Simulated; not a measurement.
# TaC5: a trial structure relaxed, part 3 of 3

Where does this trial cell of TaC5 go when cell and atoms are let free?

DFT PBE, scalar-relativistic, plane waves, PAW.

### 4 Another rough relaxation

The end of the coarse run is made exact in the group found at a tolerance of 0.06 Å and reduced to its primitive cell.

File input.yaml:

```yaml
crystal:
  lattice:
    - [0.0, 2.9205022936, 2.9205022936]
    - [2.9205022936, 0.0, 2.9205022936]
    - [2.9205022936, 2.9205022936, 0.0]
  atoms:
    - { symbol: Ta, position: [0.0, 0.0, 0.0] }
    - { symbol: C, position: [0.2171525246, 0.5942824918, 0.5942824918] }
    - { symbol: C, position: [0.5942824918, 0.2171525246, 0.5942824918] }
    - { symbol: C, position: [0.25, 0.25, 0.25] }
    - { symbol: C, position: [0.5942824918, 0.5942824918, 0.2171525246] }
    - { symbol: C, position: [0.5942824918, 0.5942824918, 0.5942824918] }
basis:
  ecutwfc: 420
kpoints:
  mp_grid: { grid: [6, 6, 6] }
hamiltonian:
  xc: pbe
scf:
  occupations: { method: gaussian, width: 0.1 }
  lower_state_search: "off"
output:
  forces: true
  stress: true
  eigenvalues: true
relax:
  adjacent_minimum: "off"
  f_tol: 0.04
  max_steps: 70
  cell: { stress_tol: 0.4 }
```

Command:

```bash
> dft run input.yaml --threads 1 --pin off --max-ram 2560MiB --backend cpu --events-out ev --progress --plain --runs-dir out
```

Log (excerpt; [...] marks lines left out):

```text
[...]
relax step   4: F+E_penalty+E_count = -11172.99892297 eV  Δ(F+E_penalty+E_count) = -4.547e-11 eV  max|allowed force component| = 2.190e-3 eV/Å  Δτ_max = 0.0000 Å  P = -0.125 GPa  Ω = 49.844 Å³  stress off target by 1.25e-1 GPa  SCF on the basis re-selected at this cell (its energy is not [...]
SCF converged after 7 iterations
Free energy (F): -11172.998923 eV
[...]
E sigma→0 (E₀):  -11172.992388 eV
[...]
  atoms:
    - { symbol: Ta, position: [1.8561912703534436e-20, 9.027796614315168e-36, -1.2374608469023016e-20] }
    - { symbol: C, position: [0.2164407236257282, 0.594519758791424, 0.5945197587914242] }
    - { symbol: C, position: [0.594519758791424, 0.2164407236257282, 0.5945197587914242] }
    - { symbol: C, position: [0.25, 0.25, 0.25] }
    - { symbol: C, position: [0.594519758791424, 0.594519758791424, 0.2164407236257282] }
    - { symbol: C, position: [0.594519758791424, 0.594519758791424, 0.594519758791424] }
```

Wall time 32 s (1 thread of Intel Xeon at 2.50GHz (Skylake/Cascade Lake), shared host); peak memory 0.35 GiB.

### 5 Relaxation on the finer mesh

The end of the coarse run is made exact in the group found at a tolerance of 0.06 Å and reduced to its primitive cell.

File input.yaml:

```yaml
crystal:
  lattice:
    - [0.0, 2.920969235, 2.920969235]
    - [2.920969235, 0.0, 2.920969235]
    - [2.920969235, 2.920969235, 0.0]
  atoms:
    - { symbol: Ta, position: [0.0, 0.0, 0.0] }
    - { symbol: C, position: [0.4054802412, 0.4054802412, 0.7835592764] }
    - { symbol: C, position: [0.7835592764, 0.4054802412, 0.4054802412] }
    - { symbol: C, position: [0.75, 0.75, 0.75] }
    - { symbol: C, position: [0.4054802412, 0.4054802412, 0.4054802412] }
    - { symbol: C, position: [0.4054802412, 0.7835592764, 0.4054802412] }
basis:
  ecutwfc: 420
kpoints:
  mp_grid: { grid: [12, 12, 12] }
hamiltonian:
  xc: pbe
scf:
  occupations: { method: gaussian, width: 0.1 }
output:
  forces: true
  stress: true
  eigenvalues: true
relax:
  adjacent_minimum: "off"
  f_tol: 0.01
  max_steps: 80
  cell: { stress_tol: 0.05 }
```

Command:

```bash
> dft run input.yaml --threads 1 --pin off --max-ram 2560MiB --backend cpu --events-out ev --progress --plain --runs-dir out
```

Log:

```text
Warning: RAYON_NUM_THREADS=1 ignored (pool sized by the plan → 1); use --threads N
[... 9 set-up lines as earlier in the session ...]
Crystal: 6 atoms, lattice volume = 49.844 Å³
Basis set: ecut = 420 eV, 941 PW (Γ), exchange–correlation on 60×60×60 points (8 copies of the dense FFT grid, shifted against one another)
Bands: 23, of which v1, the nominal top of the filled ones, is band 17 counted from 1 (16 counted from 0)
[... 1 set-up line as earlier in the session ...]
Space group: F-43m (ITA 216), of the structure as read, at distance tolerance 3.7e-5 Å
k-points: 72 of 1728 (time reversal used)
[... 8 set-up lines as earlier in the session ...]
SCF iter   1: F=—  HF=-11173.048947 eV  |F-HF|=—  |Δ(HF+E_count)|=         —  Δρ=2.17e-2  dr2=4.00e-1  ethr=1.77e-3  ⟨swp⟩=5.2  Hψ=7585  notcnv=0  defer=2
preconditioner: auto → Kerker (q_TF=auto, 2.547 Å⁻¹)  [metal: Δε(μ)=0.031 eV  Ē_g=10.199 eV  σ=0.100 eV  W_gap=0.17  n_scr=14 (ndim 8)  ℏωp=26.3 eV  f_vac=0.000  D(μ)=3.55/eV (n_scr^D=50)]
SCF iter   2: F=—  HF=-11172.998155 eV  |F-HF|=—  |Δ(HF+E_count)|=   5.08e-2  Δρ=1.14e-2  dr2=1.25e-1  ethr=1.21e-3  ⟨swp⟩=1.0  Hψ=2232  notcnv=0  defer=8
SCF iter   3: F=—  HF=-11172.975651 eV  |F-HF|=—  |Δ(HF+E_count)|=   2.25e-2  Δρ=1.53e-3  dr2=9.26e-4  ethr=3.79e-4  ⟨swp⟩=2.1  Hψ=2285  notcnv=0  defer=9
SCF iter   4: F=—  HF=-11172.975422 eV  |F-HF|=—  |Δ(HF+E_count)|=   2.29e-4  Δρ=2.52e-4  dr2=5.77e-5  ethr=2.81e-6  ⟨swp⟩=2.2  Hψ=2341  notcnv=0  defer=9
SCF iter   5: F=—  HF=-11172.975416 eV  |F-HF|=—  |Δ(HF+E_count)|=   6.75e-6  Δρ=5.63e-5  dr2=2.40e-6  ethr=1.75e-7  ⟨swp⟩=2.2  Hψ=2282  notcnv=0  defer=46
SCF iter   6: F=-11172.975415 eV  HF=-11172.975415 eV  |F-HF|=1.77e-8  |Δ(HF+E_count)|=   2.95e-7  Δρ=9.97e-6  dr2=6.04e-8  ethr=3.03e-10  ⟨swp⟩=8.4  Hψ=7988  notcnv=0
SCF 1 converged in 6 iterations: F = -11172.975415 eV  dr2 = 6.04e-8
relax step   1: F+E_penalty+E_count = -11172.97541532 eV  Δ(F+E_penalty+E_count) = +0.000e0 eV  max|allowed force component| = 7.481e-2 eV/Å  Δτ_max = 0.0000 Å  P = -0.313 GPa  Ω = 49.844 Å³  (6 SCF iters, dr2 threshold 1.00e-7 eV, accepted)
Crystal: 6 atoms, lattice volume = 49.898 Å³
[... 2 set-up lines as earlier in the session ...]
iter 1 solved again at ethr=5.17e-7 eV; its pass at ethr=3.10e-3 eV (dr2=1.71e-4 eV) is discarded
SCF iter   1: F=—  HF=-11172.975655 eV  |F-HF|=—  |Δ(HF+E_count)|=         —  Δρ=4.43e-4  dr2=1.86e-4  ethr=5.17e-7  ⟨swp⟩=1.2  Hψ=8029  notcnv=0
preconditioner: auto → Kerker (q_TF=auto, 2.547 Å⁻¹)  [metal: Δε(μ)=0.009 eV  Ē_g=10.050 eV  σ=0.100 eV  W_gap=0.05  n_scr=14 (ndim 8)  ℏωp=26.3 eV  f_vac=0.000  D(μ)=3.54/eV (n_scr^D=50)]
SCF iter   2: F=—  HF=-11172.975627 eV  |F-HF|=—  |Δ(HF+E_count)|=   2.76e-5  Δρ=2.45e-4  dr2=5.93e-5  ethr=5.17e-7  ⟨swp⟩=1.0  Hψ=1656  notcnv=0
SCF iter   3: F=—  HF=-11172.975613 eV  |F-HF|=—  |Δ(HF+E_count)|=   1.44e-5  Δρ=2.68e-5  dr2=6.10e-7  ethr=1.80e-7  ⟨swp⟩=2.5  Hψ=2541  notcnv=0
iter 4 did not close the SCF: its close was put off for the readings that it lacked (scf_convergence_deferred on its scf_iter line)
SCF iter   4: F=-11172.975613 eV  HF=-11172.975613 eV  |F-HF|=2.33e-9  |Δ(HF+E_count)|=   1.10e-7  Δρ=6.32e-6  dr2=9.92e-9  ethr=1.85e-9  ⟨swp⟩=2.2  Hψ=2355  notcnv=0
iter 5 did not close the SCF: its close was put off for the readings that it lacked (scf_convergence_deferred on its scf_iter line)
SCF iter   5: F=-11172.975613 eV  HF=-11172.975613 eV  |F-HF|=1.56e-10  |Δ(HF+E_count)|=  6.49e-10  Δρ=8.57e-7  dr2=3.73e-10  ethr=3.01e-11  ⟨swp⟩=2.2  Hψ=2462  notcnv=0
SCF iter   6: F=-11172.975613 eV  HF=-11172.975613 eV  |F-HF|=1.82e-12  |Δ(HF+E_count)|=  3.64e-12  Δρ=1.10e-7  dr2=7.37e-12  ethr=1.13e-12  ⟨swp⟩=1.0  Hψ=4459  notcnv=0
SCF 2 converged in 6 iterations: F = -11172.975613 eV  dr2 = 7.37e-12
relax step   2: F+E_penalty+E_count = -11172.97561268 eV  Δ(F+E_penalty+E_count) = -1.974e-4 eV  max|allowed force component| = 4.894e-2 eV/Å  Δτ_max = 0.0011 Å  P = -0.399 GPa  Ω = 49.898 Å³  energy of the carried Pulay correction = -1.718e-4 eV  (6 SCF iters, dr2 threshold 3.50e-7 eV, accepted)
Crystal: 6 atoms, lattice volume = 49.858 Å³
iter 1 solved again at ethr=2.00e-6 eV; its pass at ethr=3.10e-3 eV (dr2=6.58e-4 eV) is discarded
SCF iter   1: F=—  HF=-11172.976183 eV  |F-HF|=—  |Δ(HF+E_count)|=         —  Δρ=8.70e-4  dr2=6.87e-4  ethr=2.00e-6  ⟨swp⟩=1.1  Hψ=8021  notcnv=0
preconditioner: auto → Kerker (q_TF=auto, 2.547 Å⁻¹)  [metal: Δε(μ)=0.010 eV  Ē_g=10.064 eV  σ=0.100 eV  W_gap=0.05  n_scr=14 (ndim 8)  ℏωp=26.3 eV  f_vac=0.000  D(μ)=3.53/eV (n_scr^D=50)]
SCF iter   2: F=—  HF=-11172.976085 eV  |F-HF|=—  |Δ(HF+E_count)|=   9.74e-5  Δρ=4.85e-4  dr2=2.26e-4  ethr=2.00e-6  ⟨swp⟩=1.0  Hψ=1656  notcnv=0
SCF iter   3: F=—  HF=-11172.976025 eV  |F-HF|=—  |Δ(HF+E_count)|=   6.08e-5  Δρ=5.04e-5  dr2=1.79e-6  ethr=6.86e-7  ⟨swp⟩=2.5  Hψ=2464  notcnv=0
iter 4 did not close the SCF: its close was put off for the readings that it lacked (scf_convergence_deferred on its scf_iter line)
SCF iter   4: F=-11172.976024 eV  HF=-11172.976024 eV  |F-HF|=7.45e-9  |Δ(HF+E_count)|=   3.52e-7  Δρ=1.08e-5  dr2=3.41e-8  ethr=5.42e-9  ⟨swp⟩=2.0  Hψ=2394  notcnv=0
iter 5 did not close the SCF: its close was put off for the readings that it lacked (scf_convergence_deferred on its scf_iter line)
SCF iter   5: F=-11172.976024 eV  HF=-11172.976024 eV  |F-HF|=5.24e-10  |Δ(HF+E_count)|=  8.71e-10  Δρ=2.22e-6  dr2=2.47e-9  ethr=1.03e-10  ⟨swp⟩=2.6  Hψ=2557  notcnv=0
SCF iter   6: F=-11172.976024 eV  HF=-11172.976024 eV  |F-HF|=6.18e-11  |Δ(HF+E_count)|=  3.09e-11  Δρ=4.32e-7  dr2=1.42e-10  ethr=7.47e-12  ⟨swp⟩=1.1  Hψ=4570  notcnv=0
SCF 3 converged in 6 iterations: F = -11172.976024 eV  dr2 = 1.42e-10
relax step   3: F+E_penalty+E_count = -11172.97602415 eV  Δ(F+E_penalty+E_count) = -4.115e-4 eV  max|allowed force component| = 3.312e-3 eV/Å  Δτ_max = 0.0015 Å  P = +0.059 GPa  Ω = 49.858 Å³  energy of the carried Pulay correction = -4.518e-5 eV  (6 SCF iters, dr2 threshold 3.98e-7 eV, accepted)
Crystal: 6 atoms, lattice volume = 49.868 Å³
iter 1 solved again at ethr=8.10e-9 eV; its pass at ethr=3.10e-3 eV (dr2=2.67e-6 eV) is discarded
SCF iter   1: F=—  HF=-11172.975997 eV  |F-HF|=—  |Δ(HF+E_count)|=         —  Δρ=5.56e-5  dr2=2.60e-6  ethr=8.10e-9  ⟨swp⟩=1.3  Hψ=8223  notcnv=0
preconditioner: auto → Kerker (q_TF=auto, 2.547 Å⁻¹)  [metal: Δε(μ)=0.009 eV  Ē_g=10.055 eV  σ=0.100 eV  W_gap=0.05  n_scr=14 (ndim 8)  ℏωp=26.3 eV  f_vac=0.000  D(μ)=3.53/eV (n_scr^D=50)]
SCF iter   2: F=—  HF=-11172.975995 eV  |F-HF|=—  |Δ(HF+E_count)|=   2.24e-6  Δρ=3.14e-5  dr2=8.90e-7  ethr=7.89e-9  ⟨swp⟩=1.0  Hψ=1656  notcnv=0
iter 3 did not close the SCF: its close was put off for the readings that it lacked (scf_convergence_deferred on its scf_iter line)
SCF iter   3: F=-11172.975995 eV  HF=-11172.975995 eV  |F-HF|=2.46e-9  |Δ(HF+E_count)|=   2.27e-7  Δρ=3.00e-6  dr2=5.02e-9  ethr=2.70e-9  ⟨swp⟩=2.6  Hψ=2505  notcnv=0
iter 4 did not close the SCF: its close was put off for the readings that it lacked (scf_convergence_deferred on its scf_iter line)
SCF iter   4: F=-11172.975995 eV  HF=-11172.975995 eV  |F-HF|=7.28e-12  |Δ(HF+E_count)|=  4.87e-10  Δρ=5.69e-7  dr2=9.62e-11  ethr=1.52e-11  ⟨swp⟩=2.0  Hψ=2406  notcnv=0
iter 5 did not close the SCF: its close was put off for the readings that it lacked (scf_convergence_deferred on its scf_iter line)
SCF iter   5: F=-11172.975995 eV  HF=-11172.975995 eV  |F-HF|=0.00e0  |Δ(HF+E_count)|=  7.28e-12  Δρ=1.41e-7  dr2=9.59e-12  ethr=1.00e-12  ⟨swp⟩=1.0  Hψ=1656  notcnv=0
SCF iter   6: F=-11172.975995 eV  HF=-11172.975995 eV  |F-HF|=1.82e-12  |Δ(HF+E_count)|=  3.64e-12  Δρ=2.81e-8  dr2=4.89e-13  ethr=1.00e-12  ⟨swp⟩=1.3  Hψ=3639  notcnv=0
SCF 4 converged in 6 iterations: F = -11172.975995 eV  dr2 = 4.89e-13
relax step   4: F+E_penalty+E_count = -11172.97599486 eV  Δ(F+E_penalty+E_count) = +2.929e-5 eV  max|allowed force component| = 1.698e-5 eV/Å  Δτ_max = 0.0001 Å  P = -0.002 GPa  Ω = 49.868 Å³  energy of the carried Pulay correction = -7.693e-5 eV  (6 SCF iters, dr2 threshold 8.66e-9 eV, accepted)
[... 1 set-up line as earlier in the session ...]
iter 1 solved again at ethr=6.52e-8 eV; its pass at ethr=3.10e-3 eV (dr2=2.15e-5 eV) is discarded
SCF iter   1: F=—  HF=-11172.976043 eV  |F-HF|=—  |Δ(HF+E_count)|=         —  Δρ=1.67e-6  dr2=2.93e-10  ethr=6.52e-8  ⟨swp⟩=3.3  Hψ=12019  notcnv=0
eigensolver tolerance schedule: the retry pair's looser diagonalisation over-reported the residual by 73457.14 of it (diagonalisation noise at an unbounded share of the residual, at the tolerance the schedule requests for it); recorded, not acted on — ethr = c·dr2/N_el stays at c = 1.0e-1
preconditioner: auto → Kerker (q_TF=auto, 2.547 Å⁻¹)  [metal: Δε(μ)=0.009 eV  Ē_g=10.056 eV  σ=0.100 eV  W_gap=0.05  n_scr=14 (ndim 8)  ℏωp=26.3 eV  f_vac=0.000  D(μ)=3.53/eV (n_scr^D=50)]
SCF iter   2: F=—  HF=-11172.976041 eV  |F-HF|=—  |Δ(HF+E_count)|=   1.33e-6  Δρ=9.13e-7  dr2=9.64e-11  ethr=1.00e-12  ⟨swp⟩=3.9  Hψ=4141  notcnv=0
iter 3 did not close the SCF: its close was put off for the readings that it lacked (scf_convergence_deferred on its scf_iter line)
SCF iter   3: F=-11172.976041 eV  HF=-11172.976041 eV  |F-HF|=1.09e-11  |Δ(HF+E_count)|=  9.64e-11  Δρ=3.72e-7  dr2=1.38e-11  ethr=1.00e-12  ⟨swp⟩=1.0  Hψ=1656  notcnv=0
iter 4 did not close the SCF: its close was put off for the readings that it lacked (scf_convergence_deferred on its scf_iter line)
SCF iter   4: F=-11172.976041 eV  HF=-11172.976041 eV  |F-HF|=0.00e0  |Δ(HF+E_count)|=  1.46e-11  Δρ=2.54e-8  dr2=2.09e-13  ethr=1.00e-12  ⟨swp⟩=1.0  Hψ=1656  notcnv=0
iter 5 did not close the SCF: its close was put off for the readings that it lacked (scf_convergence_deferred on its scf_iter line)
SCF iter   5: F=-11172.976041 eV  HF=-11172.976041 eV  |F-HF|=0.00e0  |Δ(HF+E_count)|=  1.82e-12  Δρ=7.67e-9  dr2=4.91e-14  ethr=1.00e-12  ⟨swp⟩=1.0  Hψ=1656  notcnv=0
iter 6 did not close the SCF: its close was put off for the readings that it lacked (scf_convergence_deferred on its scf_iter line)
SCF iter   6: F=-11172.976041 eV  HF=-11172.976041 eV  |F-HF|=1.82e-12  |Δ(HF+E_count)|=  1.82e-12  Δρ=3.81e-9  dr2=1.09e-14  ethr=1.00e-12  ⟨swp⟩=1.0  Hψ=1656  notcnv=0
SCF iter   7: F=-11172.976041 eV  HF=-11172.976041 eV  |F-HF|=5.46e-12  |Δ(HF+E_count)|=    0.00e0  Δρ=1.58e-9  dr2=1.86e-15  ethr=1.00e-12  ⟨swp⟩=1.9  Hψ=3717  notcnv=0
SCF 5 converged in 7 iterations: F = -11172.976041 eV  dr2 = 1.86e-15
relax step   5: F+E_penalty+E_count = -11172.97604133 eV  Δ(F+E_penalty+E_count) = -4.647e-5 eV  max|allowed force component| = 2.263e-5 eV/Å  Δτ_max = 0.0000 Å  P = -0.001 GPa  Ω = 49.868 Å³  stress off target by 1.20e-3 GPa  SCF on the basis re-selected at this cell (its energy is not comparable with the rows above)  (7 SCF iters)
basis re-selected at this cell: Δ(F+E_penalty+E_count) = -4.647e-5 eV, ΔP = +0.001 GPa vs the last step (what re-selecting the basis moved, of the pressure what is left beyond the Pulay correction that the steps carried, after the strain that the cell walked since its last selection, with what the two solves' SCF thresholds leave and, on support functions, any second-order correction that the steps lacked; it is no measure of the basis error at this ecutwfc). This SCF's stress stands 1.20e-3 GPa from its target on what of the cell is left free (relax.cell.stress_tol is 5.00e-2 GPa) and its largest allowed force component is 2.26e-5 eV/Å (relax.f_tol is 1.00e-2 eV/Å): within both
SCF converged after 7 iterations
Free energy (F): -11172.976041 eV
Harris-Foulkes:  -11172.976041 eV  (|F-HF|=5.46e-12)
Internal energy: -11172.958390 eV  (E = F + TS)
E sigma→0 (E₀):  -11172.967216 eV
Entropy (-TS):   -0.017651 eV (-2.942 meV/atom)
Fermi energy:    14.364187 eV
--- Per-component energies (eV) ---
  E_band       = -51.050868
  E_kinetic    = 796.055221
  E_local      = -890.352236  (includes V_loc(G=0)·N_el)
  E_nonlocal   = 151.322339
  E_hartree    = 265.336264
  E_xc         = -456.425577
  E_vxc        = -498.943800  (∫ρ·V_xc dr)
  E_paw        = -8887.471761  (= ΣΔE_a)
  E_vpaw       = -139.805073  (= ΣTr[D̂ρ^β])
  E_aug_tail   = 0.000155  (compensation charges beyond the density's cutoff)
  E_ewald      = -2151.422795
  E_smearing   = -0.017651  (= −TS)
  E_closure    = 0.000000  (closes the sum)
  Σ components = -11172.976041   (vs F -11172.976041, Δ=0.00e0)
--- Forces (eV/Å), atoms counted from 1 ---
  atom   1  Ta     0.00000000     0.00000000     0.00000000
  atom   2  C      0.00002263     0.00002263    -0.00002263
  atom   3  C     -0.00002263     0.00002263     0.00002263
  atom   4  C     -0.00000000    -0.00000000    -0.00000000
  atom   5  C     -0.00002263    -0.00002263    -0.00002263
  atom   6  C      0.00002263    -0.00002263     0.00002263
  max |Σ_I F_I| component: 2.34e-16 eV/Å
--- Stress (GPa, compression-positive) ---
       -0.001198       0.000000       0.000000
        0.000000      -0.001198       0.000000
        0.000000       0.000000      -0.001198
  P = ⅓ Tr σ = -0.0012 GPa (-0.012 kbar)
--- Band table (eV; the first three rows and the last of 72) ---
  k-point 0: bands = ["-54.5674", "-20.9697", "-20.9697", "-20.9697", "-6.9365", "3.0749", "5.0143", "5.0143", "5.0143", "8.4003", "8.4003", "8.4003", "8.5998", "9.1916", "9.1916", "15.4680", "15.4680", "15.4680", "19.1469", "19.1469", "19.1469", "20.1072", "20.1072"]
  k-point 1: bands = ["-54.5674", "-20.9732", "-20.9702", "-20.9702", "-6.9066", "2.8425", "4.9148", "4.9148", "5.1770", "7.7944", "8.5099", "8.5099", "9.3364", "9.3364", "9.5244", "15.1447", "15.4192", "15.4192", "18.9917", "18.9917", "19.2112", "19.9610", "19.9610"]
  k-point 2: bands = ["-54.5672", "-20.9825", "-20.9713", "-20.9713", "-6.8233", "2.3465", "4.6754", "4.6754", "5.3757", "7.6146", "8.7834", "8.7834", "9.7538", "9.7538", "10.7007", "14.4333", "15.2378", "15.2378", "18.6126", "18.6126", "19.1861", "19.5942", "19.5942"]
  k-point 71: bands = ["-54.5664", "-21.0021", "-21.0001", "-20.9887", "-6.4388", "1.7195", "3.0007", "3.1780", "7.6093", "8.4060", "8.6689", "9.1291", "11.1298", "13.1717", "13.7679", "13.7679", "13.8033", "15.8119", "16.0953", "17.3004", "17.9800", "18.5352", "19.3463"]
--- Relaxed structure (4 steps of the walk, 4 accepted, 1 SCFs on fresh bases) ---
  F+E_penalty+E_count = -11172.97604133 eV   max|allowed force component| = 2.263e-5 eV/Å   (the final SCF, on the basis selected at the relaxed cell)
  cell:  # Å, volume = 49.8681 Å³
    - [-1.778284839480561e-32, 2.9214438836151015, 2.9214438836151015]
    - [2.9214438836151015, -1.1604709804919706e-32, 2.9214438836151015]
    - [2.9214438836151015, 2.9214438836151015, -5.643124526431866e-33]
  atoms:
    - { symbol: Ta, position: [5.065045522595229e-20, -2.861170753221753e-20, -3.286479919241166e-20] }
    - { symbol: C, position: [0.40573812773159973, 0.40573812773159973, 0.782785616805201] }
    - { symbol: C, position: [0.782785616805201, 0.40573812773159973, 0.4057381277315997] }
    - { symbol: C, position: [0.75, 0.75, 0.75] }
    - { symbol: C, position: [0.40573812773159973, 0.40573812773159973, 0.40573812773159973] }
    - { symbol: C, position: [0.40573812773159973, 0.782785616805201, 0.4057381277315997] }
```

It took 2 min on 1 thread of Intel Xeon at 2.50GHz (Skylake/Cascade Lake), shared host; peak memory 0.42 GiB.

The steps of the relaxation:

| step | energy from step 1 (eV/cell) | largest force component (eV/Å) | pressure (GPa) | volume (Å³) |
| --- | --- | --- | --- | --- |
| 1 | 0.0000 | 0.0748 | -0.31 | 49.84 |
| 2 | -0.0002 | 0.0489 | -0.40 | 49.90 |
| 3 | -0.0006 | 0.0033 | 0.06 | 49.86 |
| 4 | -0.0006 | 0.0000 | 0.00 | 49.87 |
| 5 | -0.0006 | 0.0000 | 0.00 | 49.87 |

Step 1 is the start. Step 5 repeats the geometry before it on a plane-wave basis chosen anew for that cell, so its energy need not be comparable with the rows above.

Lengths and angles in the start's conventional setting:

|  | before | after | change |
| --- | --- | --- | --- |
| a (Å) | 5.842 | 5.843 | 0.0 % |
| b (Å) | 5.842 | 5.843 | 0.0 % |
| c (Å) | 5.842 | 5.843 | 0.0 % |
| volume (Å³/atom) | 8.31 | 8.31 | 0.0 % |
| shortest distance (Å) | 1.562 | 1.558 | -0.3 % |
| space group (0.01 Å) | F-43m | F-43m | same |

Forces and stress were held to the start's 24 operations: a distortion of lower symmetry was not tested.

### 6 What came out

The summary covers parts 1 to 3. Changes of volume or cell count from the first structure of part 1.

```
                              quantity                                                                      value
symmetry at the end (tolerance 0.05 Å)                                                space group F-43m (No. 216)
                     conventional cell  a = 5.843 Å, b = 5.843 Å, c = 5.843 Å, α = 90.00°, β = 90.00°, γ = 90.00°
                                volume                                                               8.31 Å³/atom
              energy over the elements                                                              +2.33 eV/atom
                       gap on the mesh                                                               none (metal)
```

The space group F-43m (No. 216) is kept, and the volume per atom shrinks by 34.1 % from the first guess. The formation energy is positive, so the separate elements lie lower. No finished test with a distortion of lower symmetry is shown, so the end may be a saddle point. The runs treat Ta without spin-orbit coupling.
